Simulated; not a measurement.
# CH₄OSSi: reading failed and doubtful runs

Aim: try 3 inputs for CH₄OSSi as typed, read how each ends, and find what has to change.

The runs use an electronic-structure code, Gaussian basis; the settings change from run to run.

### Step 1. The geometry

An earlier PBE0-D4 in a triple-zeta def2 set relaxation fixed the geometry.

SMILES `OC1[SiH2]S1`, 8 atoms, charge 0, spin multiplicity 1.

Atoms are counted from 1 here; the program's logs count them from 0.

Bond lengths: O1–C2 1.380 Å, O1–H5 0.963 Å, C2–Si3 1.849 Å, C2–S4 1.893 Å, C2–H6 1.089 Å, Si3–S4 2.088 Å, Si3–H7 1.478 Å, Si3–H8 1.480 Å. Angles: C2–O1–H5 109.1°, O1–C2–Si3 118.6°, O1–C2–S4 117.1°, O1–C2–H6 114.8°, Si3–C2–S4 67.8°, Si3–C2–H6 120.1°, S4–C2–H6 109.2°, C2–Si3–S4 57.1°, C2–Si3–H7 117.8°, C2–Si3–H8 120.1°, S4–Si3–H7 118.9°, S4–Si3–H8 118.7°, H7–Si3–H8 113.3°, C2–S4–Si3 55.1°.

Geometry (Å):

```csv
atom,x (Å),y (Å),z (Å)
O1,0.14128,1.54292,-0.61254
C2,-0.38598,0.49238,0.11025
Si3,0.61415,-1.05295,0.28094
S4,-1.12323,-0.94719,-0.87264
H5,-0.57806,2.05170,-1.00051
H6,-1.08202,0.78295,0.89628
H7,1.92343,-1.10434,-0.40252
H8,0.58244,-1.82268,1.54505
```

### Step 2. Attempt 1

The input, in.yaml:

```yaml
crystal:
  periodic: [false, false, false]
  atoms:
    - {symbol: O, position_ang: [0.141277, 1.542923, -0.612543]}
    - {symbol: C, position_ang: [-0.385984, 0.492382, 0.110254]}
    - {symbol: Si, position_ang: [0.614149, -1.052949, 0.280936]}
    - {symbol: S, position_ang: [-1.123235, -0.947188, -0.872641]}
    - {symbol: H, position_ang: [-0.578060, 2.051703, -1.000510]}
    - {symbol: H, position_ang: [-1.082024, 0.782949, 0.896279]}
    - {symbol: H, position_ang: [1.923433, -1.104344, -0.402519]}
    - {symbol: H, position_ang: [0.582443, -1.822676, 1.545045]}
basis:
  gaussian: {orbitals: def2-TZVP, final_grid: {core_spheres: 1, valence_spheres: 1, degree: 3}}
total_charge: 1
magnetization: {spin_polarized: true, initial_magnetization: 1}
hamiltonian: {xc: {name: PBE}}
accuracy: high
```

Started as:

```console
$ dft run in.yaml --threads 2 --pin off --events-out ev --progress --plain --max-ram 4352MiB
```

The log of the run:

```text
Functional definition: PBE
  name "PBE"
  cite "Perdew, Burke & Ernzerhof, Phys. Rev. Lett. 77, 3865 (1996) doi:10.1103/PhysRevLett.77.3865"
  parent pbe
  parameter kappa = 0.804
  parameter beta = 0.06672455060314922
  exchange = pbe_x(kappa = kappa, mu = beta*pi^2/3)
  correlation = pbe_c(beta = beta)
2886 factors; integrals over basis functions are off by at most 4.0e-9 eV
mean field evaluation 1: about -21820.3932 eV, gradient 7.2e1 eV
mean field evaluation 2: about -21555.4432 eV, gradient 1.8e2 eV
mean field evaluation 4: about -21835.0354 eV, gradient 4.1e1 eV
mean field evaluation 8: about -21842.3113 eV, gradient 1.7e0 eV
mean field evaluation 16: about -22050.4780 eV, gradient 2.4e1 eV
mean field evaluation 32: about -21812.4497 eV, gradient 2.1e2 eV
mean field evaluation 64: about -21904.6881 eV, gradient 1.4e2 eV
mean field evaluation 96: about -22085.3406 eV, gradient 2.7e1 eV
mean field evaluation 128: about -22094.1249 eV, gradient 2.3e1 eV
mean field -22100.59381925 eV, -812.1818425368 hartree, gradient 2.3e-8 eV, S^2 5.183275; 4 other end points of the search recorded, 0 dependent functions left out
reference -22100.59382622 eV, -812.1818427930 hartree; 24, 23 occupied and 136, 137 virtual orbitals, 2886 factors
Total energy: -22100.59382622 eV, -812.1818427930 hartree
```

It took 21 s on 2 threads of Arm Neoverse V1, shared host; peak memory 0.65 GiB.

Diagnosis: It ended without an error, which proves nothing about the input. The integration grid is far too coarse. It also asks for charge 1 and multiplicity 2, another species or state than the molecule above. Its energy carries the error of the grid. To mend it, drop final_grid and take the default grid, and set charge and spin to those of the species named.

### Step 3. Attempt 2

The input, in.yaml:

```yaml
crystal:
  periodic: [false, false, false]
  atoms:
    - {symbol: O, position_ang: [0.008528, 1.461228, -0.704522]}
    - {symbol: C, position_ang: [-0.398235, 0.698912, 0.093191]}
    - {symbol: Si, position_ang: [0.638567, -1.149882, 0.237227]}
    - {symbol: S, position_ang: [-0.944663, -0.990058, -0.777919]}
    - {symbol: H, position_ang: [-0.664047, 1.932757, -0.942953]}
    - {symbol: H, position_ang: [-0.980091, 0.833093, 0.828192]}
    - {symbol: H, position_ang: [1.705341, -1.289258, -0.252422]}
    - {symbol: H, position_ang: [0.492913, -1.761994, 1.612266]}
basis:
  gaussian: {orbitals: 6-31G, fitting: {mean_field: cc-pVTZ-jkfit}}
hamiltonian: {xc: {name: wB97X}}
relax: {f_tol: 0.0001, max_steps: 1}
output: {forces: true}
```

The command is unchanged.

The log of the run:

```text
Functional definition: wB97X
  name "wB97X"
  cite "Chai & Head-Gordon, J. Chem. Phys. 128, 084106 (2008) doi:10.1063/1.2834918"
  cite "Becke, J. Chem. Phys. 107, 8554 (1997) doi:10.1063/1.475007"
  parameter omega = 0.3/bohr
  parameter cx = 0.157706
  parameter cx1 = 0.726479
  parameter cx2 = 1.04760
  parameter cx3 = -5.70635
  parameter cx4 = 13.2794
  parameter css1 = -4.33879
  parameter css2 = 18.2308
  parameter css3 = -31.7430
  parameter css4 = 17.2901
  parameter cos1 = 2.37031
  parameter cos2 = -11.3995
  parameter cos3 = 6.58405
  parameter cos4 = -3.78132
  # The coefficients of nought are those of the uniform gas.
  exchange = spin_sum(e_x_unif_sr(omega)*poly(b97_u_x, 1 - cx, cx1, cx2, cx3, cx4)) + cx*exact_x_sr(omega)
      + exact_x_lr(omega)
  correlation = spin_sum(e_c_pw_same_spin*poly(b97_u_same, 1, css1, css2, css3, css4))
      + integral(e_c_pw_opposite_spin*poly(b97_u_opposite, 1, cos1, cos2, cos3, cos4))
520 factors; integrals over basis functions are off by at most 2.1e-3 eV
520 factors; integrals over basis functions are off by at most 3.5e-7 eV
mean field evaluation 1: about -21848.4555 eV, gradient 3.3e1 eV
mean field evaluation 2: about -21849.4098 eV, gradient 2.9e1 eV
mean field evaluation 4: about -21850.7693 eV, gradient 1.3e0 eV
mean field evaluation 8: about -21850.7748 eV, gradient 2.4e-2 eV
mean field -21850.77479411 eV, -803.0011626965 hartree, gradient 5.9e-5 eV, S^2 0.000000; 0 other end points of the search recorded, 0 dependent functions left out
the calculation of the forces begins
reference -21850.77476776 eV, -803.0011617281 hartree; 24, 24 occupied and 28, 28 virtual orbitals, 520 factors
relax step   1: F+E_penalty+E_count = -21850.77479411 eV  Δ(F+E_penalty+E_count) = +0.000e0 eV  max|allowed force component| = 1.492e1 eV/Å  Δτ_max = 0.0000 Å  (25 SCF iters, accepted)
Error: geometry relaxation did not converge after 1 steps: max|allowed force component| = 1.49e1 eV/Å (threshold 1.0e-4). Raise `relax.max_steps` over both its present limit and 1, loosen `relax.f_tol`, or start from a geometry closer to equilibrium. Where this run's directory can be resumed (`checkpoint.write`), a resume goes on for up to `relax.max_steps` more
```

It took 2.3 s on 2 threads of Arm Neoverse V1, shared host.

Diagnosis: The run did not converge. The relaxation is allowed too few steps for its threshold. The start was also shaken off the relaxed geometry, so there is far to go. Fix: raise relax.max_steps.

### Step 4. Attempt 3

The input, in.yaml:

```yaml
crystal:
  periodic: [false, false, false]
  atoms:
    - {symbol: O, position_ang: [0.141277, 1.542923, -0.612543]}
    - {symbol: C, position_ang: [-0.385984, 0.492382, 0.110254]}
    - {symbol: Si, position_ang: [0.614149, -1.052949, 0.280936]}
    - {symbol: S, position_ang: [-1.123235, -0.947188, -0.872641]}
    - {symbol: H, position_ang: [-0.578060, 2.051703, -1.000510]}
    - {symbol: H, position_ang: [-1.082024, 0.782949, 0.896279]}
    - {symbol: H, position_ang: [1.923433, -1.104344, -0.402519]}
    - {symbol: H, position_ang: [0.582443, -1.822676, 1.545045]}
basis:
  gaussian: {orbitals: cc-pVTZ-PP, point_charges: [{charge: -1.00, position_ang: [6.253, -0.806, 0.492]}]}
hamiltonian: {xc: {name: PBE0-DH}}
```

The command is unchanged.

The log of the run:

```text
Functional definition: PBE0-DH
  name "PBE0-DH"
  cite "Brémond & Adamo, J. Chem. Phys. 135, 024106 (2011) doi:10.1063/1.3604569"
  cite "Perdew, Burke & Ernzerhof, Phys. Rev. Lett. 77, 3865 (1996) doi:10.1103/PhysRevLett.77.3865"
  parameter a = 1/2
  parameter c = 1/8
  exchange = (1 - a)*pbe_x + a*exact_x
  correlation = (1 - c)*pbe_c + c*(mp2_os + mp2_ss)
Error: <dir> the basis set cc-pVTZ-PP has no functions for O
```

Wall time 0.05 s (2 threads of Arm Neoverse V1, shared host).

**Diagnosis.** Refused before any calculation. The basis set is misnamed or doesn't suit the job. 

### Step 5. Summary

```csv
attempt,level,ended,cause,time
1,PBE/def2-TZVP,converged,the integration grid is far too coarse,21 s
2,wB97X/6-31G,not converged,the relaxation is allowed too few steps for its threshold,2.3 s
3,PBE0-DH/cc-pVTZ-PP,refused,the basis set is misnamed or doesn't suit the job,0.05 s
```

1 converged, 1 not converged, 1 refused. A refusal costs next to no computing time. The dangerous case is the input that converges on a wrong geometry, charge, spin, basis or grid: often only a look at the input shows it.
